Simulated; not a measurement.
# SiCl: what a guessed cell relaxes into, part 2 of 2

The task: take a trial cell of SiCl to zero force and stress.

DFT PBE, scalar-relativistic, plane waves, PAW.

## (4) Relaxation on the finer mesh

The end of the coarse run is made exact in the group found at a tolerance of 0.06 Å and reduced to its primitive cell.

The input, input.yaml:

```yaml
crystal:
  lattice:
    - [3.1711070999, 0.0, 0.0]
    - [-1.5855535499, 2.7462593066, 0.0]
    - [0.0, 0.0, 8.7844422465]
  atoms:
    - { symbol: Si, position: [0.0, 0.0, 0.0] }
    - { symbol: Si, position: [0.0, 0.0, 0.5] }
    - { symbol: Cl, position: [0.3333333333, 0.6666666667, 0.25] }
    - { symbol: Cl, position: [0.6666666667, 0.3333333333, 0.75] }
basis:
  ecutwfc: 420
kpoints:
  mp_grid: { grid: [18, 18, 6] }
hamiltonian:
  xc: pbe
scf:
  occupations: { method: gaussian, width: 0.1 }
output:
  forces: true
  stress: true
  eigenvalues: true
relax:
  adjacent_minimum: "off"
  f_tol: 0.01
  max_steps: 80
  cell: { stress_tol: 0.05 }
```

Started as:

```bash
$ dft run input.yaml --threads 1 --pin off --max-ram 2560MiB --backend cpu --events-out ev --progress --plain --runs-dir out
```

The program printed:

```text
Warning: RAYON_NUM_THREADS=1 ignored (pool sized by the plan → 1); use --threads N
Engine: dft, aarch64-unknown-linux-gnu
Pseudopotentials: kind: paw
Pseudopotential: Si, paw, valence charge 4, recommended cutoff 420 eV (normal), Si.paw
Pseudopotential: Cl, paw, valence charge 7, recommended cutoff 420 eV (normal), Cl.paw
Functional definition: PBE
  parameter kappa = 0.804
  parameter beta = 0.06672455060314922
  exchange = pbe_x(kappa = kappa, mu = beta*pi^2/3)
  correlation = pbe_c(beta = beta)
Crystal: 4 atoms, lattice volume = 76.501 Å³
Basis set: ecut = 420 eV, 1493 PW (Γ), exchange–correlation on 48×48×120 points (8 copies of the dense FFT grid, shifted against one another)
Bands: 15, of which v1, the nominal top of the filled ones, is band 11 counted from 1 (10 counted from 0)
Symmetry: 24 space group operations
Space group: P63/mmc (ITA 194), of the structure as read, at distance tolerance 4.2e-5 Å
k-points: 148 of 1944
Non-local potential: Si, projectors of the file, l = 0: 2, l = 1: 2, l = 2: 2
Non-local potential: Cl, projectors of the file, l = 0: 2, l = 1: 2, l = 2: 2
PAW form: soft (Blöchl's): semilocal exchange-correlation on the pseudo side does not see the compensation charge
PAW one-centre angular grid: Si, 110 points (default); XC on 64 Gauss nodes
PAW one-centre angular grid: Cl, 110 points (default); XC on 64 Gauss nodes
Initial density: superposition of atomic densities (neutral atoms: chi_scale 0, normalization atom), corrected by the library's trained network
Initial wavefunctions: pseudopotential atomic-orbital guess
Functional: x = pbe(κ = 0.804, μ = 0.2195149727645171), c = pbe(β = 0.06672455060314922)
SCF iter   1: F=—  HF=-3429.285759 eV  |F-HF|=—  |Δ(HF+E_count)|=         —  Δρ=4.20e-3  dr2=2.97e-2  ethr=1.77e-3  ⟨swp⟩=6.2  Hψ=12934  notcnv=0
preconditioner: auto → none  [metal: Δε(μ)=0.008 eV  Ē_g=8.754 eV  σ=0.100 eV  W_gap=0.05  n_scr=6 (ndim 8)  ℏωp=19.9 eV  f_vac=0.000  D(μ)=1.42/eV (n_scr^D=4)  sad-step TF]
SCF iter   2: F=—  HF=-3429.280643 eV  |F-HF|=—  |Δ(HF+E_count)|=   5.12e-3  Δρ=2.79e-3  dr2=1.60e-2  ethr=1.35e-4  ⟨swp⟩=1.1  Hψ=3416  notcnv=0
SCF iter   3: F=—  HF=-3429.276390 eV  |F-HF|=—  |Δ(HF+E_count)|=   4.25e-3  Δρ=6.00e-4  dr2=6.88e-4  ethr=7.29e-5  ⟨swp⟩=2.6  Hψ=3558  notcnv=0
SCF iter   4: F=—  HF=-3429.276221 eV  |F-HF|=—  |Δ(HF+E_count)|=   1.69e-4  Δρ=1.17e-4  dr2=6.56e-6  ethr=3.13e-6  ⟨swp⟩=2.1  Hψ=3227  notcnv=0
SCF iter   5: F=—  HF=-3429.276276 eV  |F-HF|=—  |Δ(HF+E_count)|=   5.55e-5  Δρ=1.90e-5  dr2=2.25e-7  ethr=2.98e-8  ⟨swp⟩=2.1  Hψ=3728  notcnv=0
SCF iter   6: F=-3429.276276 eV  HF=-3429.276276 eV  |F-HF|=2.69e-9  |Δ(HF+E_count)|=   7.91e-8  Δρ=2.80e-6  dr2=6.47e-9  ethr=4.55e-10  ⟨swp⟩=6.4  Hψ=10968  notcnv=0
SCF 1 converged in 6 iterations: F = -3429.276276 eV  dr2 = 6.47e-9
relax step   1: F+E_penalty+E_count = -3429.27627647 eV  Δ(F+E_penalty+E_count) = +0.000e0 eV  max|allowed force component| = 3.701e-17 eV/Å  Δτ_max = 0.0000 Å  P = -0.014 GPa  Ω = 76.501 Å³  (6 SCF iters, dr2 threshold 1.00e-7 eV, accepted)
Initial density: handed on by an earlier stage of this run
Initial wavefunctions: pseudopotential atomic-orbital guess (no wavefunctions were taken with the density)
iter 1 solved again at ethr=1.43e-7 eV; its pass at ethr=3.10e-3 eV (dr2=3.14e-5 eV) is discarded
SCF iter   1: F=—  HF=-3429.276225 eV  |F-HF|=—  |Δ(HF+E_count)|=         —  Δρ=3.14e-6  dr2=8.39e-9  ethr=1.43e-7  ⟨swp⟩=3.2  Hψ=19188  notcnv=0
eigensolver tolerance schedule: the retry pair's looser diagonalisation over-reported the residual by 3749.22 of it (diagonalisation noise at 0.21 of the residual, at the tolerance the schedule requests for it); recorded, not acted on — ethr = c·dr2/N_el stays at c = 1.0e-1
preconditioner: auto → none  [metal: Δε(μ)=0.046 eV  Ē_g=8.683 eV  σ=0.100 eV  W_gap=0.25  n_scr=6 (ndim 8)  ℏωp=19.9 eV  f_vac=0.000  D(μ)=1.49/eV (n_scr^D=4)]
SCF iter   2: F=—  HF=-3429.276276 eV  |F-HF|=—  |Δ(HF+E_count)|=   5.11e-5  Δρ=1.11e-6  dr2=5.60e-10  ethr=3.81e-11  ⟨swp⟩=2.7  Hψ=4265  notcnv=0
SCF iter   3: F=—  HF=-3429.276276 eV  |F-HF|=—  |Δ(HF+E_count)|=  3.43e-10  Δρ=4.39e-7  dr2=6.39e-11  ethr=2.55e-12  ⟨swp⟩=2.5  Hψ=3895  notcnv=0
iter 4 did not close the SCF: its close was put off for the readings that it lacked (scf_convergence_deferred on its scf_iter line)
SCF iter   4: F=-3429.276276 eV  HF=-3429.276276 eV  |F-HF|=2.73e-12  |Δ(HF+E_count)|=  9.28e-11  Δρ=5.17e-8  dr2=1.14e-12  ethr=1.00e-12  ⟨swp⟩=1.6  Hψ=3055  notcnv=0
iter 5 did not close the SCF: its close was put off for the readings that it lacked (scf_convergence_deferred on its scf_iter line)
SCF iter   5: F=-3429.276276 eV  HF=-3429.276276 eV  |F-HF|=9.09e-13  |Δ(HF+E_count)|=  2.73e-12  Δρ=8.28e-9  dr2=4.49e-14  ethr=1.00e-12  ⟨swp⟩=1.0  Hψ=2220  notcnv=0
iter 6 did not close the SCF: its close was put off for the readings that it lacked (scf_convergence_deferred on its scf_iter line)
SCF iter   6: F=-3429.276276 eV  HF=-3429.276276 eV  |F-HF|=4.55e-13  |Δ(HF+E_count)|=    0.00e0  Δρ=2.78e-9  dr2=4.90e-15  ethr=1.00e-12  ⟨swp⟩=1.0  Hψ=2220  notcnv=0
iter 7 did not close the SCF: its close was put off for the readings that it lacked (scf_convergence_deferred on its scf_iter line)
SCF iter   7: F=-3429.276276 eV  HF=-3429.276276 eV  |F-HF|=9.09e-13  |Δ(HF+E_count)|=  9.09e-13  Δρ=7.65e-10  dr2=2.94e-16  ethr=1.00e-12  ⟨swp⟩=1.0  Hψ=2220  notcnv=0
SCF iter   8: F=-3429.276276 eV  HF=-3429.276276 eV  |F-HF|=0.00e0  |Δ(HF+E_count)|=    0.00e0  Δρ=1.34e-10  dr2=1.11e-17  ethr=1.00e-12  ⟨swp⟩=1.0  Hψ=5032  notcnv=0
SCF 2 converged in 8 iterations: F = -3429.276276 eV  dr2 = 1.11e-17
relax step   2: F+E_penalty+E_count = -3429.27627648 eV  Δ(F+E_penalty+E_count) = -1.838e-9 eV  max|allowed force component| = 2.082e-17 eV/Å  Δτ_max = 0.0000 Å  P = -0.015 GPa  Ω = 76.501 Å³  stress off target by 1.85e-2 GPa  SCF on the basis re-selected at this cell (its energy is not comparable with the rows above)  (8 SCF iters)
basis re-selected at this cell: Δ(F+E_penalty+E_count) = -1.838e-9 eV, ΔP = -0.000 GPa vs the last step (what re-selecting the basis moved, of the pressure what is left beyond the Pulay correction that the steps carried, after the strain that the cell walked since its last selection, with what the two solves' SCF thresholds leave and, on support functions, any second-order correction that the steps lacked; it is no measure of the basis error at this ecutwfc). This SCF's stress stands 1.85e-2 GPa from its target on what of the cell is left free (relax.cell.stress_tol is 5.00e-2 GPa) and its largest allowed force component is 2.08e-17 eV/Å (relax.f_tol is 1.00e-2 eV/Å): within both
SCF converged after 8 iterations
Free energy (F): -3429.276276 eV
Harris-Foulkes:  -3429.276276 eV  (|F-HF|=0.00e0)
Internal energy: -3429.268824 eV  (E = F + TS)
E sigma→0 (E₀):  -3429.272550 eV
Entropy (-TS):   -0.007452 eV (-1.863 meV/atom)
Fermi energy:    6.823695 eV
--- Per-component energies (eV) ---
  E_band       = 12.134293
  E_kinetic    = 393.583499
  E_local      = -433.180080  (includes V_loc(G=0)·N_el)
  E_nonlocal   = 109.149121
  E_hartree    = 135.859951
  E_xc         = -322.046032
  E_vxc        = -333.904803  (∫ρ·V_xc dr)
  E_paw        = -2340.610481  (= ΣΔE_a)
  E_vpaw       = 4.766448  (= ΣTr[D̂ρ^β])
  E_aug_tail   = 0.000206  (compensation charges beyond the density's cutoff)
  E_ewald      = -972.025008
  E_smearing   = -0.007452  (= −TS)
  E_closure    = 0.000000  (closes the sum)
  Σ components = -3429.276276   (vs F -3429.276276, Δ=0.00e0)
--- Forces (eV/Å), atoms counted from 1 ---
  atom   1  Si    -0.00000000     0.00000000     0.00000000
  atom   2  Si    -0.00000000    -0.00000000     0.00000000
  atom   3  Cl    -0.00000000    -0.00000000     0.00000000
  atom   4  Cl     0.00000000     0.00000000    -0.00000000
  max |Σ_I F_I| component: 9.25e-18 eV/Å
--- Stress (GPa, compression-positive) ---
       -0.018512       0.000000       0.000000
       -0.000000      -0.018512       0.000000
        0.000000       0.000000      -0.006612
  P = ⅓ Tr σ = -0.0145 GPa (-0.145 kbar)
--- Band table (eV; the first three rows and the last of 148) ---
  k-point 0: bands = ["-9.8047", "-9.5551", "-3.4915", "-1.1733", "0.7315", "5.2879", "5.2879", "5.2977", "5.2977", "5.6143", "7.6969", "11.4646", "12.4353", "12.4353", "12.4537"]
  k-point 1: bands = ["-9.7894", "-9.5734", "-3.3941", "-1.5021", "1.1520", "5.0917", "5.2886", "5.2886", "5.2971", "5.2971", "8.1818", "11.2379", "12.4326", "12.4326", "12.4484"]
  k-point 2: bands = ["-9.7467", "-9.6222", "-3.1106", "-2.0995", "2.0239", "4.1036", "5.2904", "5.2904", "5.2953", "5.2953", "9.0556", "10.6776", "12.4281", "12.4281", "12.4371"]
  k-point 147: bands = ["-8.2498", "-8.2498", "0.3177", "0.3177", "1.4572", "1.4572", "2.4989", "2.4989", "3.4861", "3.4861", "5.2396", "5.2396", "8.0037", "8.0037", "9.8678"]
--- Relaxed structure (1 steps of the walk, 1 accepted, 1 SCFs on fresh bases) ---
  F+E_penalty+E_count = -3429.27627648 eV   max|allowed force component| = 2.082e-17 eV/Å   (the final SCF, on the basis selected at the relaxed cell)
  cell:  # Å, volume = 76.5009 Å³
    - [3.171107099880025, -2.8867600875302837e-11, 0.0]
    - [-1.5855535499150124, 2.7462593066317327, 0.0]
    - [0.0, 0.0, 8.7844422465]
  atoms:
    - { symbol: Si, position: [0.0, 0.0, 0.0] }
    - { symbol: Si, position: [0.0, 0.0, 0.49999999999999994] }
    - { symbol: Cl, position: [0.33333333333333326, 0.6666666666666666, 0.24999999999999997] }
    - { symbol: Cl, position: [0.6666666666666666, 0.33333333333333326, 0.7499999999999999] }
```

Run time: 19 s. Hardware: 1 thread of Arm Neoverse V2, shared host; peak memory 0.44 GiB.

Relaxation path:

```
step  energy from step 1 (eV/cell)  largest force component (eV/Å)  pressure (GPa)  volume (Å³)
   1                        0.0000                          0.0000           -0.01        76.50
   2                        0.0000                          0.0000           -0.01        76.50
```

Step 1 is the start. Step 2 repeats the geometry before it on a plane-wave basis chosen anew for that cell, so its energy need not be comparable with the rows above.

|  | before | after | change |
| --- | --- | --- | --- |
| a (Å) | 3.171 | 3.171 | 0.0 % |
| b (Å) | 3.171 | 3.171 | 0.0 % |
| c (Å) | 8.784 | 8.784 | 0.0 % |
| volume (Å³/atom) | 19.13 | 19.13 | 0.0 % |
| shortest distance (Å) | 2.859 | 2.859 | 0.0 % |
| space group (0.01 Å) | P6_3/mmc | P6_3/mmc | same |

Forces and stress were held to the start's 24 operations: a distortion of lower symmetry was not tested.

## (5) Changed: ecutrho_ratio 8, xc lda

Edit input.yaml of step 4 so:

```diff
@@ -12,2 +12,3 @@
   ecutwfc: 420
+  ecutrho_ratio: 8
 kpoints:
@@ -15,3 +16,3 @@
 hamiltonian:
-  xc: pbe
+  xc: lda
 scf:
@@ -20,8 +21,3 @@
   forces: true
+  eigenvalues: true
   stress: true
-  eigenvalues: true
-relax:
-  adjacent_minimum: "off"
-  f_tol: 0.01
-  max_steps: 80
-  cell: { stress_tol: 0.05 }
```

Started as:

```bash
$ dft run input.yaml --threads 1 --pin off --max-ram 2560MiB --backend cpu --events-out ev --progress --plain --runs-dir out
```

The program printed:

```text
Warning: RAYON_NUM_THREADS=1 ignored (pool sized by the plan → 1); use --threads N
[... 4 set-up lines as earlier in the session ...]
Functional definition: SPW92
  exchange = slater_x
  correlation = pw_c
Crystal: 4 atoms, lattice volume = 76.501 Å³
Basis set: ecut = 420 eV, 1493 PW (Γ)
Bands: 15, of which v1, the nominal top of the filled ones, is band 11 counted from 1 (10 counted from 0)
[... 2 set-up lines as earlier in the session ...]
k-points: 148 of 1944
[... 3 set-up lines as earlier in the session ...]
PAW frozen core: Si, regenerated for the run's functional, and the local potential with it (the file was generated under x = pbe(κ = 0.804, μ = 0.2195149727645171), c = pbe(β = 0.06672455060314922))
PAW frozen core: Cl, regenerated for the run's functional, and the local potential with it (the file was generated under x = pbe(κ = 0.804, μ = 0.2195149727645171), c = pbe(β = 0.06672455060314922))
[... 4 set-up lines as earlier in the session ...]
Functional: x = slater, c = lda
SCF iter   1: F=—  HF=-3304.644870 eV  |F-HF|=—  |Δ(HF+E_count)|=         —  Δρ=5.80e-3  dr2=2.39e-2  ethr=1.77e-3  ⟨swp⟩=6.1  Hψ=12917  notcnv=0
preconditioner: auto → none  [metal: Δε(μ)=0.012 eV  Ē_g=8.660 eV  σ=0.100 eV  W_gap=0.07  n_scr=6 (ndim 8)  ℏωp=19.9 eV  f_vac=0.000  D(μ)=1.48/eV (n_scr^D=4)  sad-step TF]
SCF iter   2: F=—  HF=-3304.638346 eV  |F-HF|=—  |Δ(HF+E_count)|=   6.52e-3  Δρ=3.44e-3  dr2=1.08e-2  ethr=1.09e-4  ⟨swp⟩=1.1  Hψ=3419  notcnv=0
SCF iter   3: F=—  HF=-3304.634808 eV  |F-HF|=—  |Δ(HF+E_count)|=   3.54e-3  Δρ=3.68e-4  dr2=7.97e-5  ethr=4.92e-5  ⟨swp⟩=2.5  Hψ=3394  notcnv=0
SCF iter   4: F=—  HF=-3304.634797 eV  |F-HF|=—  |Δ(HF+E_count)|=   1.08e-5  Δρ=9.61e-5  dr2=7.60e-6  ethr=3.62e-7  ⟨swp⟩=2.1  Hψ=3794  notcnv=0
SCF iter   5: F=—  HF=-3304.634795 eV  |F-HF|=—  |Δ(HF+E_count)|=   1.89e-6  Δρ=2.03e-5  dr2=1.49e-7  ethr=3.45e-8  ⟨swp⟩=2.1  Hψ=3671  notcnv=0
SCF iter   6: F=-3304.634795 eV  HF=-3304.634795 eV  |F-HF|=3.04e-9  |Δ(HF+E_count)|=   5.58e-8  Δρ=2.29e-6  dr2=4.45e-9  ethr=4.55e-10  ⟨swp⟩=6.2  Hψ=10743  notcnv=0
SCF 1 converged in 6 iterations: F = -3304.634795 eV  dr2 = 4.45e-9
SCF converged after 6 iterations
Free energy (F): -3304.634795 eV
Harris-Foulkes:  -3304.634795 eV  (|F-HF|=3.04e-9)
Internal energy: -3304.627267 eV  (E = F + TS)
E sigma→0 (E₀):  -3304.631031 eV
Entropy (-TS):   -0.007528 eV (-1.882 meV/atom)
Fermi energy:    6.607546 eV
--- Per-component energies (eV) ---
  E_band       = 7.744776
  E_kinetic    = 393.230957
  E_local      = -437.595078  (includes V_loc(G=0)·N_el)
  E_nonlocal   = 114.281496
  E_hartree    = 135.011172
  E_xc         = -318.987837
  E_vxc        = -333.649461  (∫ρ·V_xc dr)
  E_paw        = -2219.092621  (= ΣΔE_a)
  E_vpaw       = 1.455542  (= ΣTr[D̂ρ^β])
  E_aug_tail   = 0.000007  (compensation charges beyond the density's cutoff)
  E_ewald      = -972.025008
  E_core_change = 0.549645  (= ΣΔE_core)
  E_smearing   = -0.007528  (= −TS)
  E_closure    = 0.000000  (closes the sum)
  Σ components = -3304.634795   (vs F -3304.634795, Δ=0.00e0)
--- Forces (eV/Å), atoms counted from 1 ---
  atom   1  Si     0.00000000    -0.00000000     0.00000000
  atom   2  Si     0.00000000    -0.00000000    -0.00000000
  atom   3  Cl    -0.00000000    -0.00000000     0.00000000
  atom   4  Cl     0.00000000    -0.00000000    -0.00000000
  max |Σ_I F_I| component: 9.25e-18 eV/Å
--- Stress (GPa, compression-positive) ---
       -4.139986      -0.000000       0.000000
        0.000000      -4.139986       0.000000
        0.000000       0.000000      -5.251361
  P = ⅓ Tr σ = -4.5104 GPa (-45.104 kbar)
--- Band table (eV; the first three rows and the last of 148) ---
  k-point 0: bands = ["-9.9497", "-9.6952", "-3.6965", "-1.3524", "0.4968", "5.1126", "5.1126", "5.1221", "5.1221", "5.4058", "7.4280", "11.2001", "12.1624", "12.1624", "12.1741"]
  k-point 1: bands = ["-9.9341", "-9.7139", "-3.5985", "-1.6894", "0.9251", "4.8776", "5.1132", "5.1132", "5.1215", "5.1215", "7.9171", "10.9685", "12.1593", "12.1593", "12.1693"]
  k-point 2: bands = ["-9.8906", "-9.7637", "-3.3131", "-2.2945", "1.8033", "3.8865", "5.1150", "5.1150", "5.1198", "5.1198", "8.7897", "10.4051", "12.1537", "12.1537", "12.1593"]
  k-point 147: bands = ["-8.3548", "-8.3548", "0.0758", "0.0758", "1.2240", "1.2240", "2.2702", "2.2702", "3.2480", "3.2480", "5.0381", "5.0381", "7.8105", "7.8105", "9.6027"]
```

Wall time 7.3 s (1 thread of Arm Neoverse V2, shared host); peak memory 0.43 GiB.

```tsv
run	ending	energy change	pressure (GPa)	gap (eV)	force (eV/Å)	cycles	time
step 4	converged	-	0.0	0.00	0.00	-	19 s
variant	converged	not comparable	-4.5	0.00	0.00	6	7.3 s
```

After a change of functional the difference of the totals has no physical meaning; the pressure goes from 0.0 to -4.5 GPa. The numerical grids changed too.

## (6) Outcome

This closing draws on all 2 parts. Changes of volume or cell count from the first structure of part 1.

| quantity | value |
| --- | --- |
| symmetry at the end (tolerance 0.05 Å) | space group P6_3/mmc (No. 194) |
| conventional cell | a = 3.171 Å, b = 3.171 Å, c = 8.784 Å, α = 90.00°, β = 90.00°, γ = 120.00° |
| volume | 19.13 Å³/atom |
| energy over the elements (uncorrected; H, N, O, F and Cl as molecules) | +0.31 eV/atom |
| gap on the mesh | none (metal) |

**Reading.** The space group P6_3/mmc (No. 194) is kept, and the volume per atom grows by 7.6 % from the first guess. With a positive formation energy it can't be a ground state. No finished test with a distortion of lower symmetry is shown, so the end may be a saddle point. Spin polarisation is off in the runs that give these values; a magnetic solution could lie lower.
